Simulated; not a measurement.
# Si: symmetry broken, then relaxed, part 2 of 3

Aim: for Si, disturb the structure and relax it again and break the symmetry and see whether a relaxation comes back.

DFT r2SCAN, scalar-relativistic, plane waves, PAW. The steps go on from the part before.

**5. Relaxing from there**

input.yaml reads:

```yaml
crystal:
  lattice:
    - [-2.4012010071, 2.4012010071, 1.3223715893]
    - [2.4012010071, -2.4012010071, 1.3223715893]
    - [2.4012010071, 2.4012010071, -1.3223715893]
  atoms:
    - { symbol: Si, position: [0.2905746706, 0.7506542866, 0.4581644622] }
    - { symbol: Si, position: [0.4594253294, 0.4993457134, 0.0418355378] }
basis:
  ecutwfc: 500
kpoints:
  mp_grid: { grid: [14, 14, 14] }
hamiltonian:
  xc: r2scan
scf:
  occupations: { method: gaussian, width: 0.15 }
output:
  forces: true
  stress: true
  eigenvalues: true
relax:
  adjacent_minimum: "off"
  f_tol: 0.01
  max_steps: 80
  cell: { stress_tol: 0.1 }
```

The run is started by

```console
$ dft run input.yaml --threads 2 --pin off --max-ram 5120MiB --backend cpu --events-out ev --progress --plain --runs-dir out
```

Output:

```text
Warning: RAYON_NUM_THREADS=2 ignored (pool sized by the plan → 2); use --threads N
Engine: dft, x86_64-unknown-linux-gnu
Pseudopotentials: kind: paw
Pseudopotential: Si, paw, valence charge 4, recommended cutoff 500 eV (meta_gga), Si.paw
Functional definition: r2SCAN
  parameter k0 = 0.174
  parameter k1 = 0.065
  parameter a1 = 4.9479
  exchange = r2scan_x(k0 = k0, k1 = k1, a1 = a1)
  correlation = r2scan_c
Crystal: 2 atoms, lattice volume = 30.498 Å³
Basis set: ecut = 500 eV, 781 PW (Γ), exchange–correlation on 108×108×108 points (64 copies of the dense FFT grid, shifted against one another)
Bands: 8, of which v1, the nominal top of the filled ones, is band 4 counted from 1 (3 counted from 0)
Symmetry: 2 space group operations
Space group: P-1 (ITA 2), of the structure as read, at distance tolerance 3.1e-5 Å
k-points: 1376 of 2744
Non-local potential: Si, projectors of the file, l = 0: 2, l = 1: 2, l = 2: 2
PAW form: soft (Blöchl's): semilocal exchange-correlation on the pseudo side does not see the compensation charge
PAW frozen core: Si, regenerated for the run's functional (the file was generated under x = pbe(κ = 0.804, μ = 0.2195149727645171), c = pbe(β = 0.06672455060314922))
PAW one-centre angular grid: Si, 302 points (default); XC on 160 Gauss nodes
Initial density: superposition of atomic densities (neutral atoms: chi_scale 0, normalization atom), corrected by the library's trained network
Initial wavefunctions: pseudopotential atomic-orbital guess
Functional: x = r2scan, c = r2scan; τ floored in thin density (d = 2e-4 eV/Å³)
SCF iter   1: F=—  HF=-1276.412598 eV  |F-HF|=—  |Δ(HF+E_count)|=         —  Δρ=4.88e-3  dr2=5.35e-3  dr2_τ=1.56e-2  ethr=1.77e-3  ⟨swp⟩=5.1  Hψ=91602  notcnv=0
preconditioner: auto → none  [metal: Δε(μ)=0.004 eV  Ē_g=10.783 eV  σ=0.150 eV  W_gap=0.02  n_scr=4 (ndim 8)  ℏωp=19.0 eV  f_vac=0.000  D(μ)=0.70/eV (n_scr^D=4)  sad-step TF]
SCF iter   2: F=—  HF=-1276.450273 eV  |F-HF|=—  |Δ(HF+E_count)|=   3.77e-2  Δρ=3.64e-3  dr2=2.72e-3  dr2_τ=1.38e-5  ethr=6.69e-5  ⟨swp⟩=2.0  Hψ=32864  notcnv=0  defer=160
SCF iter   3: F=—  HF=-1276.451462 eV  |F-HF|=—  |Δ(HF+E_count)|=   1.19e-3  Δρ=7.68e-4  dr2=3.15e-4  dr2_τ=5.24e-6  ethr=3.41e-5  ⟨swp⟩=2.1  Hψ=16188  notcnv=0  defer=160
SCF iter   4: F=—  HF=-1276.451402 eV  |F-HF|=—  |Δ(HF+E_count)|=   6.06e-5  Δρ=3.89e-4  dr2=3.23e-5  dr2_τ=5.82e-7  ethr=3.94e-6  ⟨swp⟩=2.1  Hψ=15496  notcnv=0  defer=160
SCF iter   5: F=—  HF=-1276.451446 eV  |F-HF|=—  |Δ(HF+E_count)|=   4.46e-5  Δρ=1.45e-4  dr2=4.92e-6  dr2_τ=6.32e-8  ethr=4.04e-7  ⟨swp⟩=2.6  Hψ=16759  notcnv=0  defer=160
SCF iter   6: F=-1276.451454 eV  HF=-1276.451454 eV  |F-HF|=2.76e-8  |Δ(HF+E_count)|=   7.43e-6  Δρ=1.19e-5  dr2=3.75e-8  dr2_τ=4.46e-10  ethr=1.25e-9  ⟨swp⟩=4.6  Hψ=63043  notcnv=0
SCF 1 converged in 6 iterations: F = -1276.451454 eV  dr2 = 3.75e-8
relax step   1: F+E_penalty+E_count = -1276.45145378 eV  Δ(F+E_penalty+E_count) = +0.000e0 eV  max|allowed force component| = 5.160e0 eV/Å  Δτ_max = 0.0000 Å  P = +12.306 GPa  Ω = 30.498 Å³  (6 SCF iters, dr2 threshold 1.00e-7 eV, accepted)
Crystal: 2 atoms, lattice volume = 30.221 Å³
Basis set: ecut = 500 eV, 769 PW (Γ), exchange–correlation on 108×108×108 points (64 copies of the dense FFT grid, shifted against one another)
Initial density: handed on by an earlier stage of this run
Initial wavefunctions: those handed on with the density
iter 1 solved again at ethr=9.92e-4 eV; its pass at ethr=3.10e-3 eV (dr2=7.94e-2 eV) is discarded
SCF iter   1: F=—  HF=-1277.187708 eV  |F-HF|=—  |Δ(HF+E_count)|=         —  Δρ=1.52e-2  dr2=7.77e-2  dr2_τ=8.79e-3  ethr=9.92e-4  ⟨swp⟩=1.0  Hψ=107039  notcnv=0
preconditioner: auto → none  [metal: Δε(μ)=0.006 eV  Ē_g=10.783 eV  σ=0.150 eV  W_gap=0.02  n_scr=4 (ndim 8)  ℏωp=19.1 eV  f_vac=0.000  D(μ)=0.65/eV (n_scr^D=4)]
SCF iter   2: F=—  HF=-1277.187904 eV  |F-HF|=—  |Δ(HF+E_count)|=   1.96e-4  Δρ=6.19e-3  dr2=6.75e-3  dr2_τ=4.95e-5  ethr=9.71e-4  ⟨swp⟩=2.9  Hψ=21274  notcnv=0
SCF iter   3: F=—  HF=-1277.188471 eV  |F-HF|=—  |Δ(HF+E_count)|=   5.67e-4  Δρ=2.07e-3  dr2=6.75e-4  dr2_τ=5.25e-6  ethr=8.44e-5  ⟨swp⟩=1.0  Hψ=11146  notcnv=0
SCF iter   4: F=—  HF=-1277.188801 eV  |F-HF|=—  |Δ(HF+E_count)|=   3.29e-4  Δρ=2.27e-4  dr2=8.56e-6  dr2_τ=3.08e-8  ethr=8.43e-6  ⟨swp⟩=2.0  Hψ=16553  notcnv=0
SCF iter   5: F=—  HF=-1277.188808 eV  |F-HF|=—  |Δ(HF+E_count)|=   7.60e-6  Δρ=1.27e-5  dr2=3.81e-8  dr2_τ=4.15e-10  ethr=2.50e-9  ⟨swp⟩=4.1  Hψ=69294  notcnv=0
SCF iter   6: F=-1277.188808 eV  HF=-1277.188808 eV  |F-HF|=5.06e-10  |Δ(HF+E_count)|=   2.24e-8  Δρ=2.82e-6  dr2=2.87e-9  dr2_τ=2.74e-11  ethr=4.76e-10  ⟨swp⟩=2.0  Hψ=38605  notcnv=0
SCF 2 converged in 6 iterations: F = -1277.188808 eV  dr2 = 2.87e-9
relax step   2: F+E_penalty+E_count = -1277.18880813 eV  Δ(F+E_penalty+E_count) = -7.374e-1 eV  max|allowed force component| = 1.077e0 eV/Å  Δτ_max = 0.1309 Å  P = +2.672 GPa  Ω = 30.221 Å³  energy of the carried Pulay correction = +1.669e-5 eV  (6 SCF iters, dr2 threshold 2.00e-7 eV, accepted)
Crystal: 2 atoms, lattice volume = 30.352 Å³
Basis set: ecut = 500 eV, 779 PW (Γ), exchange–correlation on 108×108×108 points (64 copies of the dense FFT grid, shifted against one another)
iter 1 solved again at ethr=7.91e-4 eV; its pass at ethr=3.10e-3 eV (dr2=6.33e-2 eV) is discarded
SCF iter   1: F=—  HF=-1277.290149 eV  |F-HF|=—  |Δ(HF+E_count)|=         —  Δρ=1.18e-2  dr2=6.34e-2  dr2_τ=3.71e-3  ethr=7.91e-4  ⟨swp⟩=1.0  Hψ=104731  notcnv=0
preconditioner: auto → none  [metal: Δε(μ)=0.002 eV  Ē_g=10.764 eV  σ=0.150 eV  W_gap=0.01  n_scr=4 (ndim 8)  ℏωp=19.1 eV  f_vac=0.000  D(μ)=0.67/eV (n_scr^D=4)]
SCF iter   2: F=—  HF=-1277.279362 eV  |F-HF|=—  |Δ(HF+E_count)|=   1.08e-2  Δρ=3.83e-3  dr2=2.64e-3  dr2_τ=3.65e-5  ethr=7.91e-4  ⟨swp⟩=2.8  Hψ=18727  notcnv=0
SCF iter   3: F=—  HF=-1277.279684 eV  |F-HF|=—  |Δ(HF+E_count)|=   3.22e-4  Δρ=1.58e-3  dr2=4.07e-4  dr2_τ=1.82e-6  ethr=3.30e-5  ⟨swp⟩=1.0  Hψ=11127  notcnv=0
SCF iter   4: F=—  HF=-1277.279893 eV  |F-HF|=—  |Δ(HF+E_count)|=   2.09e-4  Δρ=1.32e-4  dr2=2.57e-6  dr2_τ=1.08e-8  ethr=5.09e-6  ⟨swp⟩=2.0  Hψ=16554  notcnv=0
SCF iter   5: F=—  HF=-1277.279896 eV  |F-HF|=—  |Δ(HF+E_count)|=   3.40e-6  Δρ=1.20e-5  dr2=3.84e-8  dr2_τ=2.03e-10  ethr=2.50e-9  ⟨swp⟩=7.0  Hψ=70067  notcnv=0
SCF iter   6: F=-1277.279896 eV  HF=-1277.279896 eV  |F-HF|=1.93e-9  |Δ(HF+E_count)|=   4.40e-9  Δρ=2.78e-6  dr2=4.04e-9  dr2_τ=3.26e-11  ethr=4.80e-10  ⟨swp⟩=2.0  Hψ=38800  notcnv=0
SCF 3 converged in 6 iterations: F = -1277.279896 eV  dr2 = 4.04e-9
relax step   3: F+E_penalty+E_count = -1277.27989642 eV  Δ(F+E_penalty+E_count) = -9.109e-2 eV  max|allowed force component| = 3.672e-2 eV/Å  Δτ_max = 0.0741 Å  P = +0.493 GPa  Ω = 30.352 Å³  energy of the carried Pulay correction = +8.772e-6 eV  (6 SCF iters, dr2 threshold 2.00e-7 eV, accepted)
Crystal: 2 atoms, lattice volume = 30.419 Å³
Basis set: ecut = 500 eV, 775 PW (Γ), exchange–correlation on 108×108×108 points (64 copies of the dense FFT grid, shifted against one another)
iter 1 solved again at ethr=1.97e-5 eV; its pass at ethr=3.10e-3 eV (dr2=1.57e-3 eV) is discarded
SCF iter   1: F=—  HF=-1277.283475 eV  |F-HF|=—  |Δ(HF+E_count)|=         —  Δρ=2.27e-3  dr2=1.57e-3  dr2_τ=6.55e-5  ethr=1.97e-5  ⟨swp⟩=1.3  Hψ=99518  notcnv=0
preconditioner: auto → none  [metal: Δε(μ)=0.002 eV  Ē_g=10.754 eV  σ=0.150 eV  W_gap=0.01  n_scr=4 (ndim 8)  ℏωp=19.0 eV  f_vac=0.000  D(μ)=0.72/eV (n_scr^D=4)]
SCF iter   2: F=—  HF=-1277.283475 eV  |F-HF|=—  |Δ(HF+E_count)|=   1.02e-7  Δρ=9.84e-4  dr2=1.94e-4  dr2_τ=6.90e-7  ethr=1.96e-5  ⟨swp⟩=2.0  Hψ=15021  notcnv=0
SCF iter   3: F=—  HF=-1277.283541 eV  |F-HF|=—  |Δ(HF+E_count)|=   6.60e-5  Δρ=3.01e-4  dr2=1.70e-5  dr2_τ=1.24e-7  ethr=2.42e-6  ⟨swp⟩=1.8  Hψ=14797  notcnv=0
SCF iter   4: F=—  HF=-1277.283553 eV  |F-HF|=—  |Δ(HF+E_count)|=   1.20e-5  Δρ=3.49e-5  dr2=2.78e-7  dr2_τ=9.75e-10  ethr=2.12e-7  ⟨swp⟩=2.5  Hψ=16913  notcnv=0
SCF iter   5: F=-1277.283553 eV  HF=-1277.283553 eV  |F-HF|=3.11e-9  |Δ(HF+E_count)|=   3.67e-7  Δρ=3.26e-6  dr2=2.45e-9  dr2_τ=2.11e-11  ethr=2.50e-9  ⟨swp⟩=5.2  Hψ=58405  notcnv=0
SCF 4 converged in 5 iterations: F = -1277.283553 eV  dr2 = 2.45e-9
relax step   4: F+E_penalty+E_count = -1277.28355338 eV  Δ(F+E_penalty+E_count) = -3.657e-3 eV  max|allowed force component| = 2.304e-2 eV/Å  Δτ_max = 0.0240 Å  P = +0.252 GPa  Ω = 30.419 Å³  energy of the carried Pulay correction = +4.739e-6 eV  (5 SCF iters, dr2 threshold 2.00e-7 eV, accepted)
Crystal: 2 atoms, lattice volume = 30.473 Å³
Basis set: ecut = 500 eV, 777 PW (Γ), exchange–correlation on 108×108×108 points (64 copies of the dense FFT grid, shifted against one another)
iter 1 solved again at ethr=4.56e-7 eV; its pass at ethr=3.10e-3 eV (dr2=3.65e-5 eV) is discarded
SCF iter   1: F=—  HF=-1277.284003 eV  |F-HF|=—  |Δ(HF+E_count)|=         —  Δρ=4.29e-4  dr2=3.74e-5  dr2_τ=4.27e-6  ethr=4.56e-7  ⟨swp⟩=2.4  Hψ=95297  notcnv=0
preconditioner: auto → none  [metal: Δε(μ)=0.002 eV  Ē_g=10.741 eV  σ=0.150 eV  W_gap=0.01  n_scr=4 (ndim 8)  ℏωp=19.0 eV  f_vac=0.000  D(μ)=0.73/eV (n_scr^D=4)]
SCF iter   2: F=—  HF=-1277.284042 eV  |F-HF|=—  |Δ(HF+E_count)|=   3.82e-5  Δρ=2.32e-4  dr2=1.02e-5  dr2_τ=1.98e-8  ethr=4.56e-7  ⟨swp⟩=2.1  Hψ=16620  notcnv=0
SCF iter   3: F=—  HF=-1277.284046 eV  |F-HF|=—  |Δ(HF+E_count)|=   4.82e-6  Δρ=2.06e-5  dr2=2.28e-7  dr2_τ=2.31e-9  ethr=1.28e-7  ⟨swp⟩=2.0  Hψ=16540  notcnv=0
SCF iter   4: F=-1277.284046 eV  HF=-1277.284046 eV  |F-HF|=1.65e-8  |Δ(HF+E_count)|=   2.24e-8  Δρ=7.15e-6  dr2=1.56e-8  dr2_τ=1.64e-10  ethr=2.50e-9  ⟨swp⟩=5.0  Hψ=53681  notcnv=0
SCF 5 converged in 4 iterations: F = -1277.284046 eV  dr2 = 1.56e-8
relax step   5: F+E_penalty+E_count = -1277.28404645 eV  Δ(F+E_penalty+E_count) = -4.931e-4 eV  max|allowed force component| = 6.660e-3 eV/Å  Δτ_max = 0.0040 Å  P = +0.035 GPa  Ω = 30.473 Å³  energy of the carried Pulay correction = +1.470e-6 eV  (4 SCF iters, dr2 threshold 2.00e-7 eV, accepted)
Crystal: 2 atoms, lattice volume = 30.487 Å³
iter 1 solved again at ethr=8.52e-7 eV; its pass at ethr=3.10e-3 eV (dr2=6.82e-5 eV) is discarded
SCF iter   1: F=—  HF=-1277.284168 eV  |F-HF|=—  |Δ(HF+E_count)|=         —  Δρ=5.78e-4  dr2=6.80e-5  dr2_τ=7.96e-6  ethr=8.52e-7  ⟨swp⟩=2.4  Hψ=99598  notcnv=0
preconditioner: auto → none  [metal: Δε(μ)=0.007 eV  Ē_g=10.738 eV  σ=0.150 eV  W_gap=0.03  n_scr=4 (ndim 8)  ℏωp=19.0 eV  f_vac=0.000  D(μ)=0.73/eV (n_scr^D=4)]
SCF iter   2: F=—  HF=-1277.284194 eV  |F-HF|=—  |Δ(HF+E_count)|=   2.57e-5  Δρ=2.90e-4  dr2=1.53e-5  dr2_τ=5.67e-8  ethr=8.50e-7  ⟨swp⟩=1.4  Hψ=12782  notcnv=0
SCF iter   3: F=—  HF=-1277.284202 eV  |F-HF|=—  |Δ(HF+E_count)|=   8.20e-6  Δρ=4.53e-5  dr2=7.48e-7  dr2_τ=8.90e-9  ethr=1.92e-7  ⟨swp⟩=2.2  Hψ=16709  notcnv=0
SCF iter   4: F=-1277.284203 eV  HF=-1277.284202 eV  |F-HF|=6.13e-8  |Δ(HF+E_count)|=   2.16e-7  Δρ=1.39e-5  dr2=5.34e-8  dr2_τ=2.30e-10  ethr=1.92e-9  ⟨swp⟩=5.9  Hψ=59915  notcnv=0
SCF 6 converged in 4 iterations: F = -1277.284203 eV  dr2 = 5.34e-8
relax step   6: F+E_penalty+E_count = -1277.28420251 eV  Δ(F+E_penalty+E_count) = -1.561e-4 eV  max|allowed force component| = 1.378e-3 eV/Å  Δτ_max = 0.0105 Å  P = +0.015 GPa  Ω = 30.487 Å³  energy of the carried Pulay correction = +6.795e-7 eV  (4 SCF iters, dr2 threshold 1.53e-7 eV, accepted)
Initial wavefunctions: pseudopotential atomic-orbital guess (no wavefunctions were taken with the density)
iter 1 solved again at ethr=6.99e-9 eV; its pass at ethr=3.10e-3 eV (dr2=5.59e-7 eV) is discarded
SCF iter   1: F=—  HF=-1277.284198 eV  |F-HF|=—  |Δ(HF+E_count)|=         —  Δρ=1.57e-5  dr2=5.44e-8  dr2_τ=2.65e-9  ethr=6.99e-9  ⟨swp⟩=3.4  Hψ=126798  notcnv=0
SCF iter   2: F=—  HF=-1277.284198 eV  |F-HF|=—  |Δ(HF+E_count)|=   7.55e-8  Δρ=8.64e-6  dr2=1.54e-8  dr2_τ=1.20e-10  ethr=6.80e-10  ⟨swp⟩=2.2  Hψ=16660  notcnv=0
SCF iter   3: F=—  HF=-1277.284198 eV  |F-HF|=—  |Δ(HF+E_count)|=   3.29e-8  Δρ=7.37e-7  dr2=1.14e-10  dr2_τ=9.11e-13  ethr=1.93e-10  ⟨swp⟩=2.0  Hψ=16561  notcnv=0
SCF iter   4: F=-1277.284198 eV  HF=-1277.284198 eV  |F-HF|=9.09e-12  |Δ(HF+E_count)|=  2.14e-10  Δρ=1.87e-7  dr2=1.99e-11  dr2_τ=1.70e-13  ethr=1.00e-12  ⟨swp⟩=4.8  Hψ=36874  notcnv=0
SCF 7 converged in 4 iterations: F = -1277.284198 eV  dr2 = 1.99e-11
relax step   7: F+E_penalty+E_count = -1277.28419815 eV  Δ(F+E_penalty+E_count) = +4.359e-6 eV  max|allowed force component| = 1.674e-3 eV/Å  Δτ_max = 0.0000 Å  P = +0.015 GPa  Ω = 30.487 Å³  stress off target by 7.98e-2 GPa  SCF on the basis re-selected at this cell (its energy is not comparable with the rows above)  (4 SCF iters)
basis re-selected at this cell: Δ(F+E_penalty+E_count) = +4.359e-6 eV, ΔP = -0.000 GPa vs the last step (what re-selecting the basis moved, of the pressure what is left beyond the Pulay correction that the steps carried, after the strain that the cell walked since its last selection, with what the two solves' SCF thresholds leave and, on support functions, any second-order correction that the steps lacked; it is no measure of the basis error at this ecutwfc). This SCF's stress stands 7.98e-2 GPa from its target on what of the cell is left free (relax.cell.stress_tol is 1.00e-1 GPa) and its largest allowed force component is 1.67e-3 eV/Å (relax.f_tol is 1.00e-2 eV/Å): within both
SCF converged after 4 iterations
Free energy (F): -1277.284198 eV
Harris-Foulkes:  -1277.284198 eV  (|F-HF|=9.09e-12)
Internal energy: -1277.276011 eV  (E = F + TS)
E sigma→0 (E₀):  -1277.280104 eV
Entropy (-TS):   -0.008187 eV (-4.094 meV/atom)
Fermi energy:    9.710522 eV
--- Per-component energies (eV) ---
  E_band       = 31.705549
  E_kinetic    = 82.238106
  E_local      = -2.997290  (includes V_loc(G=0)·N_el)
  E_nonlocal   = 49.060396
  E_hartree    = 2.449678
  E_xc         = -103.955432
  E_vxc        = -101.333293  (∫ρ·V_xc dr)
  E_paw        = -1038.348444  (= ΣΔE_a)
  E_vpaw       = -4.359600  (= ΣTr[D̂ρ^β])
  E_aug_tail   = 0.000010  (compensation charges beyond the density's cutoff)
  E_vtau       = 4.197864  (kinetic-family band-sum trace: ∫τ·v_τ [+ j·A + Jᵃ·Aᵃ] dr)
  E_ewald      = -265.570168
  E_core_change = -0.152866  (= ΣΔE_core)
  E_smearing   = -0.008187  (= −TS)
  E_closure    = 0.000000  (closes the sum)
  Σ components = -1277.284198   (vs F -1277.284198, Δ=0.00e0)
--- Forces (eV/Å), atoms counted from 1 ---
  atom   1  Si     0.00032513    -0.00014744    -0.00167396
  atom   2  Si    -0.00032513     0.00014744     0.00167396
  max |Σ_I F_I| component: 0.00e0 eV/Å
--- Stress (GPa, compression-positive) ---
       -0.079403      -0.002186      -0.006904
       -0.002186       0.067142      -0.000195
       -0.006904      -0.000195       0.056747
  P = ⅓ Tr σ = 0.0148 GPa (0.148 kbar)
--- Band table (eV; the first three rows and the last of 1376) ---
  k-point 0: bands = ["-4.7947", "6.9442", "7.1241", "7.8421", "11.6152", "17.5759", "18.9377", "19.4212"]
  k-point 1: bands = ["-4.7269", "5.9715", "7.1016", "8.6400", "12.0439", "16.7774", "18.7332", "19.3494"]
  k-point 2: bands = ["-4.5239", "4.5465", "7.2827", "9.3742", "13.2419", "15.5133", "17.8358", "19.1474"]
  k-point 1375: bands = ["0.8543", "1.1837", "2.5588", "2.6206", "15.5374", "15.7921", "23.4995", "23.7295"]
--- Relaxed structure (6 steps of the walk, 6 accepted, 1 SCFs on fresh bases) ---
  F+E_penalty+E_count = -1277.28419815 eV   max|allowed force component| = 1.674e-3 eV/Å   (the final SCF, on the basis selected at the relaxed cell)
  cell:  # Å, volume = 30.4866 Å³
    - [-2.4107997705219177, 2.373019207824847, 1.3320673142346573]
    - [2.410932566370944, -2.373020394293618, 1.33231060324588]
    - [2.4108466858966513, 2.3730673096683517, -1.3320694686593526]
  atoms:
    - { symbol: Si, position: [0.26309653705900393, 0.7630883778049921, 0.49999830935651407] }
    - { symbol: Si, position: [0.486903462940996, 0.4869116221950078, 1.6906434858108202e-6] }
```

It took 2.4 min on 2 threads of Intel Xeon Platinum 8488C (Sapphire Rapids), shared host; peak memory 0.97 GiB.

The steps of the relaxation:

| step | E - E(step 1) (eV/cell) | largest force component (eV/Å) | pressure (GPa) | volume (Å³) |
| --- | --- | --- | --- | --- |
| 1 | 0.0000 | 5.1600 | 12.31 | 30.50 |
| 2 | -0.7374 | 1.0773 | 2.67 | 30.22 |
| 3 | -0.8284 | 0.0367 | 0.49 | 30.35 |
| 4 | -0.8321 | 0.0230 | 0.25 | 30.42 |
| 5 | -0.8326 | 0.0067 | 0.03 | 30.47 |
| 6 | -0.8327 | 0.0014 | 0.01 | 30.49 |
| 7 | -0.8327 | 0.0017 | 0.01 | 30.49 |

Step 1 is the start. Step 7 repeats the geometry before it on a plane-wave basis chosen anew for that cell, so its energy need not be comparable with the rows above.

|  | before | after | change |
| --- | --- | --- | --- |
| a (Å) | 3.644 | 3.636 | -0.2 % |
| b (Å) | 3.644 | 3.636 | -0.2 % |
| c (Å) | 3.644 | 3.636 | -0.2 % |
| α (°) | 97.57 | 96.92 | -0.7 % |
| β (°) | 97.57 | 98.51 | +1.0 % |
| γ (°) | 137.45 | 137.01 | -0.3 % |
| volume (Å³/atom) | 15.25 | 15.24 | 0.0 % |
| shortest distance (Å) | 2.057 | 2.483 | +20.8 % |
| space group (0.01 Å) | P-1 | Imma | changed |

**6. The disturbance**

Displacements in the unstrained cell, with the mean shift removed:

```tsv
atom	ux (Å)	uy (Å)	uz (Å)
Si1	-0.013	-0.013	0.008
Si2	0.013	0.013	-0.008
```

Strain (xx, yy, zz, yz, xz, xy; engineering shear): (-0.0052, -0.0007, 0.0058, -0.0065, 0.0019, -0.0046).

**7. Single point of the disturbed structure**

input.yaml reads:

```yaml
crystal:
  lattice:
    - [-2.3929874862, 2.4007809157, 1.319950985]
    - [2.3954992343, -2.4094321877, 1.3402211233]
    - [2.3820314375, 2.3984761391, -1.3356602177]
  atoms:
    - { symbol: Si, position: [0.2500952234, 0.7502469541, 0.4945762504] }
    - { symbol: Si, position: [0.4999047766, 0.4997530459, 0.0054237496] }
basis:
  ecutwfc: 500
kpoints:
  mp_grid: { grid: [14, 14, 14] }
hamiltonian:
  xc: r2scan
scf:
  occupations: { method: gaussian, width: 0.15 }
output:
  forces: true
  stress: true
  eigenvalues: true
```

The run is started by

```console
$ dft run input.yaml --threads 2 --pin off --max-ram 5120MiB --backend cpu --events-out ev --progress --plain --runs-dir out
```

Output, shortened:

```text
Warning: RAYON_NUM_THREADS=2 ignored (pool sized by the plan → 2); use --threads N
[...]
[... 3 set-up lines as earlier in the session ...]
[...]
Crystal: 2 atoms, lattice volume = 30.496 Å³
Basis set: ecut = 500 eV, 773 PW (Γ), exchange–correlation on 108×108×108 points (64 copies of the dense FFT grid, shifted against one another)
[...]
--- Forces (eV/Å), atoms counted from 1 ---
  atom   1  Si     0.14368216     0.12813932    -0.02808813
  atom   2  Si    -0.14368216    -0.12813932     0.02808813
[...]
--- Stress (GPa, compression-positive) ---
        0.595148       0.536813      -0.330454
        0.536813      -0.637301       0.569254
       -0.330454       0.569254       0.391048
  P = ⅓ Tr σ = 0.1163 GPa (1.163 kbar)
--- Band table (eV; the first three rows and the last of 1376) ---
  k-point 0: bands = ["-4.7978", "6.9421", "7.0832", "7.7957", "11.5954", "17.5948", "19.0307", "19.2723"]
[...]
```

It took 18 s on 2 threads of Intel Xeon Platinum 8488C (Sapphire Rapids), shared host; peak memory 0.85 GiB.

[end of part 2 of 3]
